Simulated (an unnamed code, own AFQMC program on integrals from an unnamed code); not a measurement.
**WC (singlet): quantum Monte Carlo beside coupled cluster, def2-SVP**

How near does AFQMC come to the top of the ladder for WC (singlet)?

Computed with the unnamed code, Gaussian basis, and an in-house AFQMC program on its integrals; all values are calculated. Level: def2-SVP, frozen cores.

Plan: CCSD(T) on RHF; PBE (unrestricted); CCSDT(Q) on RHF; r2SCAN (unrestricted); PBE0 (unrestricted); B3LYP (unrestricted); wB97M-V (unrestricted); CCSDTQ on RHF; B2PLYP (unrestricted); CCSD(T) on RHF; CCSD(T) on RHF; PBE (unrestricted); r2SCAN (unrestricted); PBE0 (unrestricted); B3LYP (unrestricted); wB97M-V (unrestricted); B2PLYP (unrestricted); Phaseless AFQMC, CISD trial on RHF; Phaseless AFQMC, single-determinant trial on RHF; Phaseless AFQMC, CISD trial on RHF; UHF; CCSD(T) on UHF; CCSDT(Q) on UHF; CCSDTQ on UHF; Phaseless AFQMC, single-determinant trial on UHF; Phaseless AFQMC, CISD trial on UHF.

6 further runs of the same task are left out: 6 that didn't finish.

### 1 The system

The geometry is a PBE0/def2-TZVP stationary point (not a proven minimum). No spin-orbit coupling is included. Elements past krypton take def2 core potentials.

2 atoms, charge 0, spin multiplicity 1.

Atoms are counted from 1 here; the program's logs count them from 0.

Bond lengths: W1–C2 1.709 Å.

### 2 CCSD(T) on RHF

in.yaml

```yaml
crystal:
  periodic: [false, false, false]
  atoms:
    - {symbol: W, position_ang: [0.000000, 0.000000, 0.000000]}
    - {symbol: C, position_ang: [0.000000, 0.000000, 1.708732]}
basis:
  gaussian: {orbitals: def2-SVP}
magnetization: {spin_polarized: false}
correlation: {method: ccsd_t, electrons: outside_noble_gas, hamiltonian_folder: ham}
```

Run with:

```console
$ dft run in.yaml --threads 1 --pin off --events-out ev --progress --plain --max-ram 24576MiB --backend cuda --devices 0, --max-vram 18GiB
```

What it wrote (excerpt; [...] marks lines left out):

```text
Functional definition: HF
  name "HF"
  cite "Fock, Z. Phys. 61, 126 (1930) doi:10.1007/BF01340294"
  parent pbe
[...]
465 factors; integrals over basis functions are off by at most 6.7e-4 eV
[...]
mean field -2828.41545486 eV, -103.9423507973 hartree, gradient 3.2e-6 eV, S^2 0.000000; 10 other end points of the search recorded, 0 dependent functions left out; unrestricted orbitals would lower it
[...]
determinant -2828.41545486 eV, -103.9423507973 hartree, with singles and doubles -2836.69181851 eV, -104.2465015514 hartree
determinant -2827.68407320 eV, -103.9154730168 hartree, with singles and doubles -2835.80703587 eV, -104.2139863891 hartree
[...]
determinant -2815.22989287 eV, -103.4577903315 hartree, with singles and doubles -2821.26290322 eV, -103.6794993725 hartree
5 core orbitals not correlated: weight in the atoms' cores, before any rotation towards them, 0.993 or more for the frozen orbitals, at most 0.005 for the correlated occupied ones
reference -2828.41545486 eV, -103.9423507973 hartree; 5, 5 occupied and 36, 36 virtual orbitals, 465 factors
second order -8.77098740 eV of doubles, -0.00000000 eV of singles
cycle   1  -8.26601890 eV  change    1.0e-2 eV  update   6.3e-3
[...]
cycle   9  -8.27797569 eV  change    1.1e-5 eV  update   1.1e-5
perturbative correction -0.68393903 eV, -0.0251342959 hartree
WARN: the results are in doubt because among natural orbitals full CI differs from the method by -0.097 eV
Total energy: -2837.37736958 eV, -104.2716950887 hartree
In doubt: among natural orbitals full CI differs from the method by -0.097 eV
```

Run time: 6.5 s. Hardware: 1 × NVIDIA H100 80GB HBM3 with 1 thread of AMD EPYC 7R13 (Zen 3), shared host; peak host memory 1.6 GiB.

From the report: correlation -8.9619 eV; T1 0.034; largest double amplitude 0.15. The program marks this result as in doubt; its last lines say why.

This run also writes the integrals to the folder ham.

### 3 PBE (unrestricted)

in.yaml

```yaml
crystal:
  periodic: [false, false, false]
  atoms:
    - {symbol: W, position_ang: [0.000000, 0.000000, 0.000000]}
    - {symbol: C, position_ang: [0.000000, 0.000000, 1.708732]}
basis:
  gaussian: {orbitals: def2-SVP}
magnetization: {spin_polarized: true, initial_magnetization: 0}
hamiltonian: {xc: {name: PBE}}
output: {orbitals: {seedname: orbitals}}
```

Run with:

```console
$ dft run in.yaml --threads 1 --pin off --events-out ev --progress --plain --max-ram 8192MiB --backend cpu
```

What it wrote (excerpt; [...] marks lines left out):

```text
Functional definition: PBE
  name "PBE"
  cite "Perdew, Burke & Ernzerhof, Phys. Rev. Lett. 77, 3865 (1996) doi:10.1103/PhysRevLett.77.3865"
  parent pbe
[...]
465 factors; their error is unknown
[...]
mean field -2854.84554453 eV, -104.9136386776 hartree, gradient 4.8e-6 eV, S^2 0.943270; 12 other end points of the search recorded, 0 dependent functions left out
reference -2854.84557775 eV, -104.9136398985 hartree; 10, 10 occupied and 36, 36 virtual orbitals, 465 factors
Total energy: -2854.84557775 eV, -104.9136398985 hartree
```

It took 16 s on 1 thread of AMD EPYC 7R13 (Zen 3), shared host; peak memory 1.6 GiB.

From the report: ⟨S²⟩ of the determinant 0.943 (pure singlet: 0.00). The determinant is far from a pure spin state, so its energy mixes those of several spin states (harmless only where they are near-degenerate, as at dissociation).

### 4 CCSDT(Q) on RHF

in.yaml

```yaml
crystal:
  periodic: [false, false, false]
  atoms:
    - {symbol: W, position_ang: [0.000000, 0.000000, 0.000000]}
    - {symbol: C, position_ang: [0.000000, 0.000000, 1.708732]}
basis:
  gaussian: {orbitals: def2-SVP}
magnetization: {spin_polarized: false}
correlation: {method: ccsdt_q, electrons: outside_noble_gas}
```

Run with:

```console
$ dft run in.yaml --threads 1 --pin off --events-out ev --progress --plain --max-ram 24576MiB --backend cuda --devices 0, --max-vram 18GiB
```

What it wrote (excerpt; [...] marks lines left out):

```text
Functional definition: HF
  name "HF"
  cite "Fock, Z. Phys. 61, 126 (1930) doi:10.1007/BF01340294"
  parent pbe
[...]
838 factors; integrals over basis functions are off by at most 1.4e-7 eV
[...]
mean field -2828.41551919 eV, -103.9423531614 hartree, gradient 2.6e-6 eV, S^2 0.000000; 10 other end points of the search recorded, 0 dependent functions left out; unrestricted orbitals would lower it
[...]
reference -2828.41551919 eV, -103.9423531614 hartree; 5, 5 occupied and 36, 36 virtual orbitals, 838 factors
second order -8.77101032 eV of doubles, -0.00000000 eV of singles
cycle   1  -7.32296210 eV  change     1.4e0 eV  update   2.0e-1
[...]
cycle  26  -8.99821330 eV  change    4.1e-7 eV  update   1.2e-6
perturbative correction -0.15570760 eV, -0.0057221488 hartree
Total energy: -2837.56944009 eV, -104.2787535498 hartree
```

Wall time 23 s (1 × NVIDIA H100 80GB HBM3 with 1 thread of AMD EPYC 7R13 (Zen 3), shared host); peak host memory 1.6 GiB.

From the report: correlation -9.1539 eV; T1 0.035; largest double amplitude 0.24.

### 5 r2SCAN (unrestricted)

in.yaml, as its differences from that of step 4:

```diff
@@ -7,3 +7,3 @@
   gaussian: {orbitals: def2-SVP}
-magnetization: {spin_polarized: false}
-correlation: {method: ccsdt_q, electrons: outside_noble_gas}
+magnetization: {spin_polarized: true, initial_magnetization: 0}
+hamiltonian: {xc: {name: r2SCAN}}
```

Run with:

```console
$ dft run in.yaml --threads 1 --pin off --events-out ev --progress --plain --max-ram 8192MiB --backend cpu
```

What it wrote (excerpt; [...] marks lines left out):

```text
Functional definition: r2SCAN
  name "r2SCAN"
  cite "Furness, Kaplan, Ning, Perdew & Sun, J. Phys. Chem. Lett. 11, 8208 (2020) doi:10.1021/acs.jpclett.0c02405"
  cite "Furness, Kaplan, Ning, Perdew & Sun, J. Phys. Chem. Lett. 11, 9248 (2020) doi:10.1021/acs.jpclett.0c03077"
  parent r2scan
[...]
465 factors; their error is unknown
[...]
mean field -2855.14656388 eV, -104.9247009349 hartree, gradient 8.4e-6 eV, S^2 0.993641; 13 other end points of the search recorded, 0 dependent functions left out
reference -2855.14658359 eV, -104.9247016590 hartree; 10, 10 occupied and 36, 36 virtual orbitals, 465 factors
Total energy: -2855.14658359 eV, -104.9247016590 hartree
```

It took 23 s on 1 thread of AMD EPYC 7R13 (Zen 3), shared host; peak memory 1.6 GiB.

From the report: ⟨S²⟩ of the determinant 0.994 (pure singlet: 0.00). The determinant is far from a pure spin state, so its energy mixes those of several spin states (harmless only where they are near-degenerate, as at dissociation).

### 6 PBE0 (unrestricted)

in.yaml, as its differences from that of step 5:

```diff
@@ -8,2 +8,3 @@
 magnetization: {spin_polarized: true, initial_magnetization: 0}
-hamiltonian: {xc: {name: r2SCAN}}
+hamiltonian: {xc: {name: PBE0}}
+output: {orbitals: {seedname: orbitals}}
```

Launched as before.

What it wrote (excerpt; [...] marks lines left out):

```text
Functional definition: PBE0
  name "PBE0"
  cite "Adamo & Barone, J. Chem. Phys. 110, 6158 (1999) doi:10.1063/1.478522"
  cite "Perdew, Burke & Ernzerhof, Phys. Rev. Lett. 77, 3865 (1996) doi:10.1103/PhysRevLett.77.3865"
  parent pbe
[...]
465 factors; integrals over basis functions are off by at most 6.7e-4 eV
[...]
mean field -2853.13519788 eV, -104.8507845976 hartree, gradient 1.1e-5 eV, S^2 0.956607; 10 other end points of the search recorded, 0 dependent functions left out
reference -2853.13522306 eV, -104.8507855229 hartree; 10, 10 occupied and 36, 36 virtual orbitals, 465 factors
Total energy: -2853.13522306 eV, -104.8507855229 hartree
```

Wall time 8.5 s (1 thread of AMD EPYC 7R13 (Zen 3), shared host); peak memory 1.6 GiB.

From the report: ⟨S²⟩ of the determinant 0.957 (pure singlet: 0.00). The determinant is far from a pure spin state, so its energy mixes those of several spin states (harmless only where they are near-degenerate, as at dissociation).

### 7 B3LYP (unrestricted)

in.yaml, as its differences from that of step 6:

```diff
@@ -8,3 +8,2 @@
 magnetization: {spin_polarized: true, initial_magnetization: 0}
-hamiltonian: {xc: {name: PBE0}}
-output: {orbitals: {seedname: orbitals}}
+hamiltonian: {xc: {name: B3LYP}}
```

Same command.

What it wrote (excerpt; [...] marks lines left out):

```text
Functional definition: B3LYP
  name "B3LYP"
  cite "Stephens, Devlin, Chabalowski & Frisch, J. Phys. Chem. 98, 11623 (1994) doi:10.1021/j100096a001"
  cite "Becke, Phys. Rev. A 38, 3098 (1988) doi:10.1103/PhysRevA.38.3098"
  cite "Lee, Yang & Parr, Phys. Rev. B 37, 785 (1988) doi:10.1103/PhysRevB.37.785"
  cite "Vosko, Wilk & Nusair, Can. J. Phys. 58, 1200 (1980) doi:10.1139/p80-159"
[...]
465 factors; integrals over basis functions are off by at most 6.7e-4 eV
[...]
mean field -2855.57039699 eV, -104.9402765142 hartree, gradient 1.1e-5 eV, S^2 0.930852; 13 other end points of the search recorded, 0 dependent functions left out
reference -2855.57057408 eV, -104.9402830224 hartree; 10, 10 occupied and 36, 36 virtual orbitals, 465 factors
Total energy: -2855.57057408 eV, -104.9402830224 hartree
```

Wall time 14 s (1 thread of AMD EPYC 7R13 (Zen 3), shared host); peak memory 1.6 GiB.

From the report: ⟨S²⟩ of the determinant 0.931 (pure singlet: 0.00). The determinant is far from a pure spin state, so its energy mixes those of several spin states (harmless only where they are near-degenerate, as at dissociation).

### 8 wB97M-V (unrestricted)

in.yaml, as its differences from that of step 7:

```diff
@@ -8,2 +8,3 @@
 magnetization: {spin_polarized: true, initial_magnetization: 0}
-hamiltonian: {xc: {name: B3LYP}}
+hamiltonian: {xc: {name: wB97M-V}}
+output: {orbitals: {seedname: orbitals}}
```

Same command.

What it wrote (excerpt; [...] marks lines left out):

```text
Functional definition: wB97M-V
  name "wB97M-V"
  cite "Mardirossian & Head-Gordon, J. Chem. Phys. 144, 214110 (2016) doi:10.1063/1.4952647"
  cite "Becke, J. Chem. Phys. 107, 8554 (1997) doi:10.1063/1.475007"
  cite "Vydrov & Van Voorhis, J. Chem. Phys. 133, 244103 (2010) doi:10.1063/1.3521275"
  # Of w^i u^j: cxij and so on, Table III.
[...]
  gx(w, u) = 1 - cx + cx01*u + cx10*w
[...]
465 factors; integrals over basis functions are off by at most 6.7e-4 eV
105 factors; integrals over basis functions are off by at most 8.2e-4 eV
[...]
mean field -2851.73236717 eV, -104.7992315200 hartree, gradient 6.4e-6 eV, S^2 0.870334; 8 other end points of the search recorded, 0 dependent functions left out
reference -2851.73240586 eV, -104.7992329418 hartree; 10, 10 occupied and 36, 36 virtual orbitals, 465 factors
Total energy: -2851.73240586 eV, -104.7992329418 hartree
```

Wall time 17 s (1 thread of AMD EPYC 7R13 (Zen 3), shared host); peak memory 1.6 GiB.

From the report: ⟨S²⟩ of the determinant 0.870 (pure singlet: 0.00). The determinant is far from a pure spin state, so its energy mixes those of several spin states (harmless only where they are near-degenerate, as at dissociation).

### 9 CCSDTQ on RHF

in.yaml

```yaml
crystal:
  periodic: [false, false, false]
  atoms:
    - {symbol: W, position_ang: [0.000000, 0.000000, 0.000000]}
    - {symbol: C, position_ang: [0.000000, 0.000000, 1.708732]}
basis:
  gaussian: {orbitals: def2-SVP}
magnetization: {spin_polarized: false}
correlation: {method: ccsdtq, electrons: outside_noble_gas}
```

Run with:

```console
$ dft run in.yaml --threads 1 --pin off --events-out ev --progress --plain --max-ram 24576MiB --backend cuda --devices 0, --max-vram 18GiB
```

What it wrote (excerpt; [...] marks lines left out):

```text
Functional definition: HF
  name "HF"
  cite "Fock, Z. Phys. 61, 126 (1930) doi:10.1007/BF01340294"
  parent pbe
[...]
838 factors; integrals over basis functions are off by at most 1.4e-7 eV
[...]
mean field -2828.41551919 eV, -103.9423531614 hartree, gradient 2.6e-6 eV, S^2 0.000000; 10 other end points of the search recorded, 0 dependent functions left out; unrestricted orbitals would lower it
[...]
5 core orbitals not correlated: weight in the atoms' cores, before any rotation towards them, 0.993 or more for the frozen orbitals, at most 0.005 for the correlated occupied ones
reference -2828.41551919 eV, -103.9423531614 hartree; 5, 5 occupied and 36, 36 virtual orbitals, 838 factors
second order -8.77101032 eV of doubles, -0.00000000 eV of singles
cycle   1  -7.32296210 eV  change     1.4e0 eV  update   2.1e-1
[...]
cycle  32  -9.10987449 eV  change    8.0e-7 eV  update   4.4e-7
Total energy: -2837.52539368 eV, -104.2771348741 hartree
```

It took 51 s on 1 × NVIDIA H100 80GB HBM3 with 1 thread of AMD EPYC 7R13 (Zen 3), shared host; peak host memory 1.6 GiB.

From the report: correlation -9.1099 eV; T1 0.036; largest double amplitude 0.26.

### 10 B2PLYP (unrestricted)

in.yaml

```yaml
crystal:
  periodic: [false, false, false]
  atoms:
    - {symbol: W, position_ang: [0.000000, 0.000000, 0.000000]}
    - {symbol: C, position_ang: [0.000000, 0.000000, 1.708732]}
basis:
  gaussian: {orbitals: def2-SVP}
magnetization: {spin_polarized: true, initial_magnetization: 0}
hamiltonian: {xc: {name: B2PLYP}}
correlation: {electrons: outside_noble_gas}
```

Run with:

```console
$ dft run in.yaml --threads 1 --pin off --events-out ev --progress --plain --max-ram 8192MiB --backend cpu
```

What it wrote (excerpt; [...] marks lines left out):

```text
Functional definition: B2PLYP
  name "B2PLYP"
  cite "Grimme, J. Chem. Phys. 124, 034108 (2006) doi:10.1063/1.2148954"
  cite "Becke, Phys. Rev. A 38, 3098 (1988) doi:10.1103/PhysRevA.38.3098"
  cite "Lee, Yang & Parr, Phys. Rev. B 37, 785 (1988) doi:10.1103/PhysRevB.37.785"
[...]
465 factors; integrals over basis functions are off by at most 6.7e-4 eV
[...]
mean field -2845.44773286 eV, -104.5682754688 hartree, gradient 2.5e-6 eV, S^2 0.953738; 10 other end points of the search recorded, 0 dependent functions left out
5 core orbitals not correlated: weight in the atoms' cores, before any rotation towards them, 0.995 or more for the frozen orbitals, at most 0.003 for the correlated occupied ones
reference -2845.44784450 eV, -104.5682795715 hartree; 5, 5 occupied and 36, 36 virtual orbitals, 465 factors
second order -11.56549195 eV of doubles, -0.00000000 eV of singles
Total energy: -2848.57052732 eV, -104.6830360487 hartree
```

Run time: 7.5 s. Hardware: 1 thread of AMD EPYC 7R13 (Zen 3), shared host; peak memory 1.6 GiB.

From the report: ⟨S²⟩ of the determinant 0.954 (pure singlet: 0.00). The determinant is far from a pure spin state, so its energy mixes those of several spin states (harmless only where they are near-degenerate, as at dissociation).

### 11 CCSD(T) on RHF

in.yaml

```yaml
crystal:
  periodic: [false, false, false]
  atoms:
    - {symbol: W, position_ang: [0.000000, 0.000000, 0.000000]}
    - {symbol: C, position_ang: [0.000000, 0.000000, 1.708732]}
basis:
  gaussian: {orbitals: def2-TZVPP}
magnetization: {spin_polarized: false}
correlation: {method: ccsd_t, electrons: outside_noble_gas}
```

Run with:

```console
$ dft run in.yaml --threads 1 --pin off --events-out ev --progress --plain --max-ram 24576MiB --backend cuda --devices 0, --max-vram 18GiB
```

What it wrote (excerpt; [...] marks lines left out):

```text
Functional definition: HF
  name "HF"
  cite "Fock, Z. Phys. 61, 126 (1930) doi:10.1007/BF01340294"
  parent pbe
[...]
569 factors; integrals over basis functions are off by at most 1.1e-3 eV
[...]
mean field -2830.05690299 eV, -104.0026729035 hartree, gradient 2.2e-6 eV, S^2 0.000000; 8 other end points of the search recorded, 0 dependent functions left out; unrestricted orbitals would lower it
[...]
second order -10.36879364 eV of doubles, -0.00000000 eV of singles
cycle   1  -9.53141861 eV  change   -3.3e-1 eV  update   2.9e-2
[...]
cycle  13  -9.58784489 eV  change   -9.0e-6 eV  update   1.0e-5
perturbative correction -0.89727862 eV, -0.0329743811 hartree
WARN: the results are in doubt because among natural orbitals full CI differs from the method by -0.103 eV
Total energy: -2840.54202651 eV, -104.3879940855 hartree
In doubt: among natural orbitals full CI differs from the method by -0.103 eV
```

Run time: 26 s. Hardware: 1 × NVIDIA H100 80GB HBM3 with 1 thread of AMD EPYC 7R13 (Zen 3), shared host; peak host memory 1.6 GiB.

From the report: correlation -10.4851 eV; T1 0.034; largest double amplitude 0.12. The program marks this result as in doubt; its last lines say why.

### 12 CCSD(T) on RHF

in.yaml, as its differences from that of step 11:

```diff
@@ -6,3 +6,3 @@
 basis:
-  gaussian: {orbitals: def2-TZVPP}
+  gaussian: {orbitals: "def2-QZVPP.json"}
 magnetization: {spin_polarized: false}
```

Launched as before.

What it wrote (excerpt; [...] marks lines left out):

```text
Functional definition: HF
  name "HF"
  cite "Fock, Z. Phys. 61, 126 (1930) doi:10.1007/BF01340294"
  parent pbe
[...]
855 factors; integrals over basis functions are off by at most 1.1e-3 eV
[...]
mean field -2830.14376589 eV, -104.0058650563 hartree, gradient 2.8e-6 eV, S^2 0.000000; 9 other end points of the search recorded, 0 dependent functions left out; unrestricted orbitals would lower it
[...]
reference -2830.14376589 eV, -104.0058650563 hartree; 5, 5 occupied and 128, 128 virtual orbitals, 855 factors
second order -10.86046922 eV of doubles, -0.00000000 eV of singles
cycle   1  -9.86671535 eV  change   -4.7e-1 eV  update   3.4e-2
[...]
cycle  13  -9.94411437 eV  change   -1.0e-5 eV  update   1.1e-5
perturbative correction -0.95037439 eV, -0.0349256147 hartree
Total energy: -2841.03825466 eV, -104.4062301338 hartree
```

Run time: 23 s. Hardware: 1 × NVIDIA H100 80GB HBM3 with 1 thread of AMD EPYC 7R13 (Zen 3), shared host; peak host memory 1.6 GiB.

From the report: correlation -10.8945 eV; T1 0.034; largest double amplitude 0.11.

### 13 PBE (unrestricted)

in.yaml

```yaml
crystal:
  periodic: [false, false, false]
  atoms:
    - {symbol: W, position_ang: [0.000000, 0.000000, 0.000000]}
    - {symbol: C, position_ang: [0.000000, 0.000000, 1.708732]}
basis:
  gaussian: {orbitals: def2-TZVP}
magnetization: {spin_polarized: true, initial_magnetization: 0}
hamiltonian: {xc: {name: PBE}}
output: {orbitals: {seedname: orbitals}}
```

Run with:

```console
$ dft run in.yaml --threads 1 --pin off --events-out ev --progress --plain --max-ram 8192MiB --backend cpu
```

What it wrote (excerpt; [...] marks lines left out):

```text
Functional definition: PBE
  name "PBE"
  cite "Perdew, Burke & Ernzerhof, Phys. Rev. Lett. 77, 3865 (1996) doi:10.1103/PhysRevLett.77.3865"
  parent pbe
[...]
504 factors; their error is unknown
[...]
mean field -2856.25093774 eV, -104.9652859255 hartree, gradient 8.9e-6 eV, S^2 0.933986; 13 other end points of the search recorded, 0 dependent functions left out
reference -2856.25096789 eV, -104.9652870335 hartree; 10, 10 occupied and 61, 61 virtual orbitals, 504 factors
Total energy: -2856.25096789 eV, -104.9652870335 hartree
```

Run time: 19 s. Hardware: 1 thread of AMD EPYC 7R13 (Zen 3), shared host; peak memory 1.6 GiB.

From the report: ⟨S²⟩ of the determinant 0.934 (pure singlet: 0.00). The determinant is far from a pure spin state, so its energy mixes those of several spin states (harmless only where they are near-degenerate, as at dissociation).

### 14 r2SCAN (unrestricted)

in.yaml, as its differences from that of step 13:

```diff
@@ -8,3 +8,2 @@
 magnetization: {spin_polarized: true, initial_magnetization: 0}
-hamiltonian: {xc: {name: PBE}}
-output: {orbitals: {seedname: orbitals}}
+hamiltonian: {xc: {name: r2SCAN}}
```

Same command.

What it wrote (excerpt; [...] marks lines left out):

```text
Functional definition: r2SCAN
  name "r2SCAN"
  cite "Furness, Kaplan, Ning, Perdew & Sun, J. Phys. Chem. Lett. 11, 8208 (2020) doi:10.1021/acs.jpclett.0c02405"
  cite "Furness, Kaplan, Ning, Perdew & Sun, J. Phys. Chem. Lett. 11, 9248 (2020) doi:10.1021/acs.jpclett.0c03077"
  parent r2scan
[...]
504 factors; their error is unknown
[...]
mean field -2856.61788027 eV, -104.9787708148 hartree, gradient 1.6e-5 eV, S^2 0.990351; 9 other end points of the search recorded, 0 dependent functions left out
reference -2856.61789483 eV, -104.9787713500 hartree; 10, 10 occupied and 61, 61 virtual orbitals, 504 factors
Total energy: -2856.61789483 eV, -104.9787713500 hartree
```

It took 22 s on 1 thread of AMD EPYC 7R13 (Zen 3), shared host; peak memory 1.6 GiB.

From the report: ⟨S²⟩ of the determinant 0.990 (pure singlet: 0.00). The determinant is far from a pure spin state, so its energy mixes those of several spin states (harmless only where they are near-degenerate, as at dissociation).

[end of part 1 of 3]
